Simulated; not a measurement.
# Mo2N: one candidate structure, part 2 of 3

Aim: relax Mo2N from this start, structure reported for this formula (I4_1/amd, No. 141), and see where it ends.

DFT r2SCAN, scalar-relativistic, plane waves, PAW. The steps go on from the part before.

## Step 3: Coarse relaxation

Input file input.yaml:

```yaml
crystal:
  lattice:
    - [-2.1, 2.1, 4.0]
    - [2.1, -2.1, 4.0]
    - [2.1, 2.1, -4.0]
  atoms:
    - { symbol: Mo, position: [0.258, 0.258, 0.0] }
    - { symbol: Mo, position: [0.008, 0.508, 0.5] }
    - { symbol: Mo, position: [0.492, 0.992, 0.5] }
    - { symbol: Mo, position: [0.742, 0.742, 0.0] }
    - { symbol: "N", position: [0.0, 0.0, 0.0] }
    - { symbol: "N", position: [0.75, 0.25, 0.5] }
basis:
  ecutwfc: 500
kpoints:
  mp_grid: { grid: [6, 6, 6] }
hamiltonian:
  xc: r2scan
scf:
  occupations: { method: gaussian, width: 0.1 }
  lower_state_search: "off"
output:
  forces: true
  stress: true
  eigenvalues: true
relax:
  adjacent_minimum: "off"
  f_tol: 0.04
  max_steps: 70
  cell: { stress_tol: 0.4 }
```

Command:

```bash
$ dft run input.yaml --threads 1 --pin off --max-ram 3072MiB --backend cpu --events-out ev --progress --plain --runs-dir out
```

Log:

```text
Warning: RAYON_NUM_THREADS=1 ignored (pool sized by the plan → 1); use --threads N
Engine: dft, aarch64-unknown-linux-gnu
Pseudopotentials: kind: paw
Pseudopotential: Mo, paw, valence charge 14, recommended cutoff 500 eV (meta_gga), Mo.paw
Pseudopotential: N, paw, valence charge 5, recommended cutoff 500 eV (meta_gga), N.paw
Functional definition: r2SCAN
  parameter k0 = 0.174
  parameter k1 = 0.065
  parameter a1 = 4.9479
  exchange = r2scan_x(k0 = k0, k1 = k1, a1 = a1)
  correlation = r2scan_c
Crystal: 6 atoms, lattice volume = 70.560 Å³
Basis set: ecut = 500 eV, 1783 PW (Γ), exchange–correlation on 160×160×160 points (64 copies of the dense FFT grid, shifted against one another)
Bands: 40, of which v1, the nominal top of the filled ones, is band 33 counted from 1 (32 counted from 0)
Symmetry: 16 space group operations
Space group: I41/amd (ITA 141), of the structure as read, at distance tolerance 4.1e-5 Å
k-points: 30 of 216
Non-local potential: Mo, projectors of the file, l = 0: 3, l = 1: 2, l = 2: 2, l = 3: 1
Non-local potential: N, projectors of the file, l = 0: 2, l = 1: 2, l = 2: 1
PAW form: soft (Blöchl's): semilocal exchange-correlation on the pseudo side does not see the compensation charge
PAW frozen core: Mo, regenerated for the run's functional (the file was generated under x = pbe(κ = 0.804, μ = 0.2195149727645171), c = pbe(β = 0.06672455060314922))
PAW frozen core: N, regenerated for the run's functional (the file was generated under x = pbe(κ = 0.804, μ = 0.2195149727645171), c = pbe(β = 0.06672455060314922))
PAW one-centre angular grid: Mo, 590 points (default); XC on 160 Gauss nodes
PAW one-centre angular grid: N, 302 points (default); XC on 160 Gauss nodes
Initial density: superposition of atomic densities (neutral atoms: chi_scale 0, normalization atom), corrected by the library's trained network
Initial wavefunctions: pseudopotential atomic-orbital guess
Functional: x = r2scan, c = r2scan; τ floored in thin density (d = 2e-4 eV/Å³)
SCF iter   1: F=-20641.846738 eV  HF=-20641.769107 eV  |F-HF|=7.76e-2  |Δ(HF+E_count)|=         —  Δρ=1.12e-2  dr2=5.32e-2  dr2_τ=3.28e-1  ethr=1.77e-3  ⟨swp⟩=5.3  Hψ=4427  notcnv=0
preconditioner: auto → Resta (q_TF=auto, 2.698 Å⁻¹)  ε∞=12.4  [insulator: Δε(μ)=0.124 eV  Ē_g=7.651 eV  σ=0.100 eV  W_gap=0.60  n_scr=22 (ndim 8)  ℏωp=25.8 eV  f_vac=0.000  D(μ)=2.63/eV (n_scr^D=14)  ε∞_Penn≈12.4]
SCF iter   2: F=-20641.868404 eV  HF=-20641.868774 eV  |F-HF|=3.70e-4  |Δ(HF+E_count)|=   9.97e-2  Δρ=6.62e-3  dr2=1.54e-2  dr2_τ=8.95e-4  ethr=8.06e-5  ⟨swp⟩=2.8  Hψ=2634  notcnv=0  defer=24
SCF iter   3: F=-20641.871771 eV  HF=-20641.872566 eV  |F-HF|=7.95e-4  |Δ(HF+E_count)|=   3.79e-3  Δρ=1.37e-3  dr2=1.39e-3  dr2_τ=1.32e-4  ethr=2.34e-5  ⟨swp⟩=2.9  Hψ=2359  notcnv=0  defer=24
SCF iter   4: F=-20641.872229 eV  HF=-20641.872671 eV  |F-HF|=4.42e-4  |Δ(HF+E_count)|=   1.05e-4  Δρ=1.06e-3  dr2=7.25e-4  dr2_τ=1.47e-4  ethr=2.11e-6  ⟨swp⟩=2.0  Hψ=1782  notcnv=0  defer=24
SCF iter   5: F=-20641.872573 eV  HF=-20641.872602 eV  |F-HF|=2.93e-5  |Δ(HF+E_count)|=   6.91e-5  Δρ=3.61e-4  dr2=7.93e-5  dr2_τ=2.23e-6  ethr=1.10e-6  ⟨swp⟩=2.0  Hψ=1626  notcnv=0  defer=24
SCF iter   6: F=-20641.872609 eV  HF=-20641.872609 eV  |F-HF|=1.35e-7  |Δ(HF+E_count)|=   6.33e-6  Δρ=4.84e-5  dr2=1.40e-6  dr2_τ=2.84e-8  ethr=1.20e-7  ⟨swp⟩=2.0  Hψ=1641  notcnv=0  defer=24
SCF iter   7: F=-20641.872609 eV  HF=-20641.872609 eV  |F-HF|=1.43e-8  |Δ(HF+E_count)|=   5.51e-7  Δρ=7.57e-6  dr2=2.48e-8  dr2_τ=1.65e-9  ethr=1.52e-10  ⟨swp⟩=7.3  Hψ=5473  notcnv=0
SCF 1 converged in 7 iterations: F = -20641.872609 eV  dr2 = 2.48e-8
relax step   1: F+E_penalty+E_count = -20641.87260910 eV  Δ(F+E_penalty+E_count) = +0.000e0 eV  max|allowed force component| = 4.515e-1 eV/Å  Δτ_max = 0.0000 Å  P = +7.627 GPa  Ω = 70.560 Å³  (7 SCF iters, dr2 threshold 1.00e-7 eV, accepted)
Crystal: 6 atoms, lattice volume = 72.508 Å³
Basis set: ecut = 500 eV, 1839 PW (Γ), exchange–correlation on 160×160×160 points (64 copies of the dense FFT grid, shifted against one another)
Initial density: handed on by an earlier stage of this run
Initial wavefunctions: those handed on with the density
iter 1 solved again at ethr=1.60e-5 eV; its pass at ethr=3.10e-3 eV (dr2=1.06e-2 eV) is discarded
SCF iter   1: F=-20641.908188 eV  HF=-20641.797101 eV  |F-HF|=1.11e-1  |Δ(HF+E_count)|=         —  Δρ=4.17e-3  dr2=1.10e-2  dr2_τ=1.43e-1  ethr=1.60e-5  ⟨swp⟩=1.3  Hψ=6257  notcnv=0
preconditioner: auto → Kerker (q_TF=auto, 2.686 Å⁻¹)  [metal: Δε(μ)=0.041 eV  Ē_g=7.333 eV  σ=0.100 eV  W_gap=0.22  n_scr=22 (ndim 8)  ℏωp=25.4 eV  f_vac=0.000  D(μ)=3.38/eV (n_scr^D=30)]
SCF iter   2: F=-20641.916196 eV  HF=-20641.917702 eV  |F-HF|=1.51e-3  |Δ(HF+E_count)|=   1.21e-1  Δρ=2.66e-3  dr2=3.81e-3  dr2_τ=2.71e-4  ethr=1.60e-5  ⟨swp⟩=2.0  Hψ=2319  notcnv=0
SCF iter   3: F=-20641.917122 eV  HF=-20641.918002 eV  |F-HF|=8.80e-4  |Δ(HF+E_count)|=   3.01e-4  Δρ=1.27e-3  dr2=1.13e-3  dr2_τ=2.29e-4  ethr=5.78e-6  ⟨swp⟩=2.0  Hψ=1805  notcnv=0
SCF iter   4: F=-20641.917815 eV  HF=-20641.917801 eV  |F-HF|=1.38e-5  |Δ(HF+E_count)|=   2.01e-4  Δρ=3.43e-4  dr2=5.85e-5  dr2_τ=1.02e-5  ethr=1.71e-6  ⟨swp⟩=2.0  Hψ=1733  notcnv=0
SCF iter   5: F=-20641.917822 eV  HF=-20641.917821 eV  |F-HF|=1.54e-6  |Δ(HF+E_count)|=   1.94e-5  Δρ=1.21e-4  dr2=8.35e-6  dr2_τ=6.03e-7  ethr=8.86e-8  ⟨swp⟩=2.3  Hψ=1812  notcnv=0
SCF iter   6: F=-20641.917824 eV  HF=-20641.917824 eV  |F-HF|=4.59e-8  |Δ(HF+E_count)|=   3.19e-6  Δρ=2.03e-5  dr2=3.48e-7  dr2_τ=1.89e-8  ethr=9.09e-10  ⟨swp⟩=3.3  Hψ=5114  notcnv=0
SCF 2 converged in 6 iterations: F = -20641.917824 eV  dr2 = 3.48e-7
relax step   2: F+E_penalty+E_count = -20641.91782392 eV  Δ(F+E_penalty+E_count) = -4.521e-2 eV  max|allowed force component| = 1.419e-1 eV/Å  Δτ_max = 0.0139 Å  P = -2.233 GPa  Ω = 72.508 Å³  energy of the carried Pulay correction = -1.224e-3 eV  (6 SCF iters, dr2 threshold 6.00e-7 eV, accepted)
Crystal: 6 atoms, lattice volume = 71.791 Å³
Basis set: ecut = 500 eV, 1799 PW (Γ), exchange–correlation on 160×160×160 points (64 copies of the dense FFT grid, shifted against one another)
iter 1 solved again at ethr=3.54e-6 eV; its pass at ethr=3.10e-3 eV (dr2=2.34e-3 eV) is discarded
SCF iter   1: F=-20641.923930 eV  HF=-20641.857617 eV  |F-HF|=6.63e-2  |Δ(HF+E_count)|=         —  Δρ=2.81e-3  dr2=2.24e-3  dr2_τ=1.16e-1  ethr=3.54e-6  ⟨swp⟩=1.9  Hψ=6613  notcnv=0
preconditioner: auto → Kerker (q_TF=auto, 2.690 Å⁻¹)  [metal: Δε(μ)=0.032 eV  Ē_g=7.421 eV  σ=0.100 eV  W_gap=0.18  n_scr=22 (ndim 8)  ℏωp=25.6 eV  f_vac=0.000  D(μ)=4.19/eV (n_scr^D=36)]
SCF iter   2: F=-20641.927337 eV  HF=-20641.926536 eV  |F-HF|=8.01e-4  |Δ(HF+E_count)|=   6.89e-2  Δρ=2.04e-3  dr2=1.10e-3  dr2_τ=1.78e-4  ethr=3.40e-6  ⟨swp⟩=2.0  Hψ=2328  notcnv=0
SCF iter   3: F=-20641.927465 eV  HF=-20641.927357 eV  |F-HF|=1.08e-4  |Δ(HF+E_count)|=   8.21e-4  Δρ=7.29e-4  dr2=1.83e-4  dr2_τ=2.92e-5  ethr=1.67e-6  ⟨swp⟩=2.7  Hψ=2288  notcnv=0
SCF iter   4: F=-20641.927495 eV  HF=-20641.927495 eV  |F-HF|=5.88e-8  |Δ(HF+E_count)|=   1.38e-4  Δρ=1.13e-4  dr2=3.60e-6  dr2_τ=5.71e-7  ethr=2.78e-7  ⟨swp⟩=2.0  Hψ=2034  notcnv=0
SCF iter   5: F=-20641.927496 eV  HF=-20641.927496 eV  |F-HF|=2.58e-7  |Δ(HF+E_count)|=   9.72e-7  Δρ=3.25e-5  dr2=6.23e-7  dr2_τ=1.20e-7  ethr=9.09e-10  ⟨swp⟩=7.1  Hψ=5208  notcnv=0
SCF iter   6: F=-20641.927496 eV  HF=-20641.927496 eV  |F-HF|=4.51e-8  |Δ(HF+E_count)|=   7.94e-8  Δρ=1.34e-5  dr2=1.38e-7  dr2_τ=1.67e-8  ethr=9.09e-10  ⟨swp⟩=4.0  Hψ=3808  notcnv=0
SCF 3 converged in 6 iterations: F = -20641.927496 eV  dr2 = 1.38e-7
relax step   3: F+E_penalty+E_count = -20641.92749591 eV  Δ(F+E_penalty+E_count) = -9.672e-3 eV  max|allowed force component| = 3.293e-2 eV/Å  Δτ_max = 0.0170 Å  P = +0.306 GPa  Ω = 71.791 Å³  energy of the carried Pulay correction = -7.778e-4 eV  (6 SCF iters, dr2 threshold 6.00e-7 eV, accepted)
Crystal: 6 atoms, lattice volume = 71.824 Å³
iter 1 solved again at ethr=5.27e-8 eV; its pass at ethr=3.10e-3 eV (dr2=3.48e-5 eV) is discarded
SCF iter   1: F=-20641.927606 eV  HF=-20641.926899 eV  |F-HF|=7.06e-4  |Δ(HF+E_count)|=         —  Δρ=3.02e-4  dr2=2.63e-5  dr2_τ=1.41e-3  ethr=5.27e-8  ⟨swp⟩=2.1  Hψ=5756  notcnv=0
preconditioner: auto → Kerker (q_TF=auto, 2.690 Å⁻¹)  [metal: Δε(μ)=0.035 eV  Ē_g=7.400 eV  σ=0.100 eV  W_gap=0.19  n_scr=22 (ndim 8)  ℏωp=25.5 eV  f_vac=0.000  D(μ)=4.21/eV (n_scr^D=36)]
SCF iter   2: F=-20641.927643 eV  HF=-20641.927640 eV  |F-HF|=2.97e-6  |Δ(HF+E_count)|=   7.41e-4  Δρ=2.16e-4  dr2=1.49e-5  dr2_τ=1.50e-6  ethr=3.98e-8  ⟨swp⟩=2.0  Hψ=2206  notcnv=0
SCF iter   3: F=-20641.927646 eV  HF=-20641.927646 eV  |F-HF|=2.15e-7  |Δ(HF+E_count)|=   6.24e-6  Δρ=8.07e-5  dr2=2.82e-6  dr2_τ=7.21e-7  ethr=2.26e-8  ⟨swp⟩=2.0  Hψ=1650  notcnv=0
SCF iter   4: F=-20641.927647 eV  HF=-20641.927647 eV  |F-HF|=2.32e-9  |Δ(HF+E_count)|=   6.95e-7  Δρ=3.57e-5  dr2=5.98e-7  dr2_τ=1.64e-7  ethr=9.09e-10  ⟨swp⟩=3.2  Hψ=4693  notcnv=0
SCF 4 converged in 4 iterations: F = -20641.927647 eV  dr2 = 5.98e-7
relax step   4: F+E_penalty+E_count = -20641.92764703 eV  Δ(F+E_penalty+E_count) = -1.511e-4 eV  max|allowed force component| = 8.879e-3 eV/Å  Δτ_max = 0.0019 Å  P = +0.084 GPa  Ω = 71.824 Å³  energy of the carried Pulay correction = -7.985e-4 eV  (4 SCF iters, dr2 threshold 6.00e-7 eV, accepted)
Initial wavefunctions: pseudopotential atomic-orbital guess (no wavefunctions were taken with the density)
iter 1 solved again at ethr=2.13e-8 eV; its pass at ethr=3.10e-3 eV (dr2=1.41e-5 eV) is discarded
SCF iter   1: F=-20641.928474 eV  HF=-20641.928395 eV  |F-HF|=7.84e-5  |Δ(HF+E_count)|=         —  Δρ=1.77e-4  dr2=1.31e-6  dr2_τ=3.89e-6  ethr=2.13e-8  ⟨swp⟩=4.1  Hψ=8058  notcnv=0
preconditioner: auto → Kerker (q_TF=auto, 2.690 Å⁻¹)  [metal: Δε(μ)=0.035 eV  Ē_g=7.401 eV  σ=0.100 eV  W_gap=0.19  n_scr=22 (ndim 8)  ℏωp=25.5 eV  f_vac=0.000  D(μ)=4.21/eV (n_scr^D=36)]
SCF iter   2: F=-20641.928475 eV  HF=-20641.928453 eV  |F-HF|=2.20e-5  |Δ(HF+E_count)|=   5.74e-5  Δρ=9.04e-5  dr2=3.20e-7  dr2_τ=1.61e-6  ethr=1.98e-9  ⟨swp⟩=2.0  Hψ=1689  notcnv=0
SCF iter   3: F=-20641.928475 eV  HF=-20641.928474 eV  |F-HF|=3.24e-7  |Δ(HF+E_count)|=   2.18e-5  Δρ=1.41e-5  dr2=3.69e-8  dr2_τ=3.36e-8  ethr=4.85e-10  ⟨swp⟩=2.4  Hψ=2018  notcnv=0
SCF iter   4: F=-20641.928475 eV  HF=-20641.928475 eV  |F-HF|=3.09e-8  |Δ(HF+E_count)|=   3.06e-7  Δρ=3.99e-6  dr2=2.98e-9  dr2_τ=2.35e-9  ethr=5.82e-12  ⟨swp⟩=3.1  Hψ=5047  notcnv=0
SCF 5 converged in 4 iterations: F = -20641.928475 eV  dr2 = 2.98e-9
relax step   5: F+E_penalty+E_count = -20641.92847461 eV  Δ(F+E_penalty+E_count) = -8.276e-4 eV  max|allowed force component| = 8.665e-3 eV/Å  Δτ_max = 0.0000 Å  P = +0.085 GPa  Ω = 71.824 Å³  stress off target by 1.63e-1 GPa  SCF on the basis re-selected at this cell (its energy is not comparable with the rows above)  (4 SCF iters)
basis re-selected at this cell: Δ(F+E_penalty+E_count) = -8.276e-4 eV, ΔP = +0.001 GPa vs the last step (what re-selecting the basis moved, of the pressure what is left beyond the Pulay correction that the steps carried, after the strain that the cell walked since its last selection, with what the two solves' SCF thresholds leave and, on support functions, any second-order correction that the steps lacked; it is no measure of the basis error at this ecutwfc). This SCF's stress stands 1.63e-1 GPa from its target on what of the cell is left free (relax.cell.stress_tol is 4.00e-1 GPa) and its largest allowed force component is 8.66e-3 eV/Å (relax.f_tol is 4.00e-2 eV/Å): within both
SCF converged after 4 iterations
Free energy (F): -20641.928475 eV
Harris-Foulkes:  -20641.928475 eV  (|F-HF|=3.09e-8)
Internal energy: -20641.907425 eV  (E = F + TS)
E sigma→0 (E₀):  -20641.917950 eV
Entropy (-TS):   -0.021049 eV (-3.508 meV/atom)
Fermi energy:    21.043267 eV
--- Per-component energies (eV) ---
  E_band       = -210.323346
  E_kinetic    = 2029.610239
  E_local      = -3380.033532  (includes V_loc(G=0)·N_el)
  E_nonlocal   = 659.167544
  E_hartree    = 1108.058966
  E_xc         = -834.987220
  E_vxc        = -1195.863913  (∫ρ·V_xc dr)
  E_paw        = -13126.261079  (= ΣΔE_a)
  E_vpaw       = -616.551079  (= ΣTr[D̂ρ^β])
  E_aug_tail   = 0.000038  (compensation charges beyond the density's cutoff)
  E_vtau       = 77.229533  (kinetic-family band-sum trace: ∫τ·v_τ [+ j·A + Jᵃ·Aᵃ] dr)
  E_ewald      = -7096.518437
  E_core_change = -0.943944  (= ΣΔE_core)
  E_smearing   = -0.021049  (= −TS)
  E_closure    = 0.000000  (closes the sum)
  Σ components = -20641.928475   (vs F -20641.928475, Δ=0.00e0)
--- Forces (eV/Å), atoms counted from 1 ---
  atom   1  Mo     0.00000000    -0.00000000     0.00866479
  atom   2  Mo     0.00000000    -0.00000000     0.00866479
  atom   3  Mo     0.00000000     0.00000000    -0.00866479
  atom   4  Mo     0.00000000     0.00000000    -0.00866479
  atom   5  N      0.00000000     0.00000000     0.00000000
  atom   6  N      0.00000000    -0.00000000     0.00000000
  max |Σ_I F_I| component: 1.04e-17 eV/Å
--- Stress (GPa, compression-positive) ---
        0.045766       0.000000       0.000000
        0.000000       0.045766      -0.000000
        0.000000      -0.000000       0.163211
  P = ⅓ Tr σ = 0.0849 GPa (0.849 kbar)
--- Band table (eV; the first three rows and the last of 30) ---
  k-point 0: bands = ["-42.7169", "-42.5112", "-42.4976", "-42.4599", "-16.5098", "-16.2538", "-16.2538", "-16.2378", "-16.2378", "-15.9972", "-15.9790", "-15.8767", "-15.8767", "-15.5444", "-15.3657", "-15.3657", "2.4741", "3.0225", "13.8807", "14.8824", "14.8824", "15.2129", "15.2277", "15.4786", "15.4786", "15.6845", "16.2422", "18.7930", "18.7930", "19.6500", "20.0366", "20.0366", "20.4595", "20.4595", "20.7311", "21.5388", "22.9380", "23.4787", "23.6936", "23.8088"]
  k-point 1: bands = ["-42.6896", "-42.5206", "-42.5089", "-42.4666", "-16.4470", "-16.4275", "-16.3994", "-16.1512", "-16.1455", "-16.0624", "-15.9014", "-15.8109", "-15.7481", "-15.5966", "-15.4718", "-15.3739", "2.8378", "3.3172", "13.5846", "13.7660", "14.1662", "14.6238", "14.8685", "15.2510", "15.7770", "16.4031", "16.9024", "18.5333", "19.0814", "19.1050", "19.1341", "19.8465", "20.5473", "20.8815", "21.9342", "22.1025", "22.1611", "22.9074", "23.4072", "23.6180"]
  k-point 2: bands = ["-42.6221", "-42.5388", "-42.5320", "-42.4928", "-16.6370", "-16.6167", "-16.2662", "-16.2011", "-16.0069", "-15.9944", "-15.9483", "-15.7743", "-15.6077", "-15.5966", "-15.5385", "-15.3976", "3.6565", "3.9446", "12.4629", "12.6390", "13.1209", "13.5116", "13.7567", "14.4527", "17.0640", "17.3052", "18.1422", "18.2562", "18.5120", "19.0746", "19.2060", "19.9829", "20.1880", "21.4155", "22.0663", "22.5083", "22.5372", "22.5620", "23.1211", "24.0201"]
  k-point 29: bands = ["-42.5977", "-42.5977", "-42.4963", "-42.4963", "-16.5299", "-16.5299", "-16.0900", "-16.0900", "-16.0340", "-16.0340", "-15.9334", "-15.9334", "-15.7127", "-15.7127", "-15.4477", "-15.4477", "2.8044", "2.8044", "14.2338", "14.2338", "15.0673", "15.0673", "15.7539", "15.7539", "15.9009", "15.9009", "16.8096", "16.8096", "17.2901", "17.2901", "20.9264", "20.9264", "21.1254", "21.1254", "21.7270", "21.7270", "22.9350", "22.9350", "23.6317", "23.6317"]
--- Relaxed structure (4 steps of the walk, 4 accepted, 1 SCFs on fresh bases) ---
  F+E_penalty+E_count = -20641.92847461 eV   max|allowed force component| = 8.665e-3 eV/Å   (the final SCF, on the basis selected at the relaxed cell)
  cell:  # Å, volume = 71.8244 Å³
    - [-2.122416405780735, 2.122416405780735, 3.986124587530645]
    - [2.122416405780735, -2.122416405780735, 3.986124587530645]
    - [2.122416405780735, 2.122416405780735, -3.986124587530645]
  atoms:
    - { symbol: Mo, position: [0.2620986390533584, 0.2620986390533584, 4.148583758971535e-34] }
    - { symbol: Mo, position: [0.012098639053358428, 0.5120986390533584, 0.49999999999999994] }
    - { symbol: Mo, position: [0.4879013609466415, 0.9879013609466414, 0.49999999999999994] }
    - { symbol: Mo, position: [0.7379013609466415, 0.7379013609466415, -3.0326210338530072e-34] }
    - { symbol: N, position: [-1.581128168208026e-19, -1.5811281682080287e-19, -5.761788183078134e-35] }
    - { symbol: N, position: [0.7500000000000001, 0.24999999999999992, 0.5000000000000001] }
```

Run time: 68 s. Hardware: 1 thread of Arm Neoverse V2, shared host; peak memory 0.68 GiB.

Relaxation path:

| step | energy from step 1 (eV/cell) | largest force component (eV/Å) | pressure (GPa) | volume (Å³) |
| --- | --- | --- | --- | --- |
| 1 | 0.0000 | 0.4515 | 7.63 | 70.56 |
| 2 | -0.0452 | 0.1419 | -2.23 | 72.51 |
| 3 | -0.0549 | 0.0329 | 0.31 | 71.79 |
| 4 | -0.0550 | 0.0089 | 0.08 | 71.82 |
| 5 | -0.0559 | 0.0087 | 0.08 | 71.82 |

Step 1 is the start. Step 5 repeats the geometry before it on a plane-wave basis chosen anew for that cell, so its energy need not be comparable with the rows above.

Lengths and angles in the start's conventional setting:

|  | before | after | change |
| --- | --- | --- | --- |
| a (Å) | 4.200 | 4.245 | +1.1 % |
| b (Å) | 4.200 | 4.245 | +1.1 % |
| c (Å) | 8.000 | 7.972 | -0.3 % |
| volume (Å³/atom) | 11.76 | 11.97 | +1.8 % |
| shortest distance (Å) | 2.064 | 2.090 | +1.2 % |
| space group (0.01 Å) | I4_1/amd | I4_1/amd | same |

The run keeps the 16 symmetry operations of the start, so it could not have lowered the symmetry.

(Part 2 of 3 ends here.)
